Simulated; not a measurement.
# BeH+ (singlet): inputs that go wrong at distance Be1–H2 = 3.656 Å

2 inputs are run for BeH+ (singlet) as typed; the log has to tell whether the result can be used and what must change.

The runs use an electronic-structure code, Gaussian basis; the settings change from run to run.

41 further runs of the same task are left out: 21 for a known fault of the program, 15 that didn't finish, 5 set aside as unsound or not needed. Runs told in other sessions of the task aren't counted.

## 1. The system

The geometry derives from a PBE0/def2-TZVP stationary point (not a proven minimum). One bond is set to the value named and the two fragments are kept rigid.

2 atoms, charge 1, spin multiplicity 1.

Atoms are counted from 1 here; the program's logs count them from 0.

No contacts short enough for the rule that draws bonds.

## 2. Input 1

The input, in.yaml:

```yaml
crystal:
  periodic: [false, false, false]
  atoms:
    - {symbol: Be, position_ang: [0.000000, 0.000000, 0.000000]}
    - {symbol: H, position_ang: [0.000000, 0.000000, 3.656000]}
basis:
  gaussian: {orbitals: cc-pVTZ-DK}
total_charge: 1
correlation: {method: fic_mrcisd_q, electrons: all, active_space: {window: {electrons: 2, orbitals: 2}, states: [{multiplicity: 1, irrep: T2g, weights: [1]}]}}
```

Started as:

```sh
$ dft run in.yaml --threads 1 --pin off --events-out ev --progress --plain --max-ram 2393MiB
```

Output:

```text
Functional definition: HF
  name "HF"
  cite "Fock, Z. Phys. 61, 126 (1930) doi:10.1007/BF01340294"
  parent pbe
  exchange = exact_x
  correlation = 0
402 factors; integrals over basis functions are off by at most 1.4e-7 eV
mean field evaluation 1: about -397.5957 eV, gradient 5.9e0 eV
mean field evaluation 2: about -397.5954 eV, gradient 5.9e0 eV
mean field evaluation 4: about -398.8128 eV, gradient 2.6e0 eV
mean field evaluation 8: about -398.8778 eV, gradient 4.1e-5 eV
mean field evaluation 16: about -397.6051 eV, gradient 2.7e-3 eV
mean field -398.87783383 eV, -14.6584900241 hartree, gradient 2.3e-6 eV, S^2 0.000000; 2 other end points of the search recorded, 0 dependent functions left out; unrestricted orbitals would lower it
reference -398.87783383 eV, -14.6584900241 hartree; 2, 2 occupied and 42, 42 virtual orbitals, 402 factors
Error: the irrep T2g is not accepted for these orbitals, which take A1, B1, B2, A2, or 1 to 4
```

Run time: 0.18 s. Hardware: 1 thread of Intel Xeon at 2.80GHz, shared host.

**Diagnosis.** The run stopped with an error. The symmetry label isn't among those of the (sub)group in which the program labels its orbitals. To mend it, name an irrep that the log lists.

## 3. Input 2

The input, in.yaml:

```yaml
crystal:
  periodic: [false, false, false]
  atoms:
    - {symbol: Be, position_ang: [0.000000, 0.000000, 0.000000]}
    - {symbol: H, position_ang: [0.000000, 0.000000, 3.656000]}
basis:
  gaussian: {orbitals: "6-31++G**"}
total_charge: 1
correlation: {active_space: {window: {electrons: 2, orbitals: 2}, places: [1, 2]}}
```

The command is unchanged.

Output:

```text
Error: invalid value for `correlation.active_space`: name one of window, places and ras
```

It took 0.03 s on 1 thread of Intel Xeon at 2.80GHz, shared host.

**Diagnosis.** The run was refused. The active space is defined twice. Cure: keep one definition.

## 4. How the runs ended

```csv
input,level,ended,cause,time
1,"MRCISD+Q(2,2)/cc-pVTZ-DK",stopped by an error,the symmetry label isn't among those of the (sub)group in which the program labels its orbitals,0.18 s
2,"CASSCF(2,2)/6-31++G**",refused,the active space is defined twice,0.03 s
```

1 stopped by an error, 1 refused.
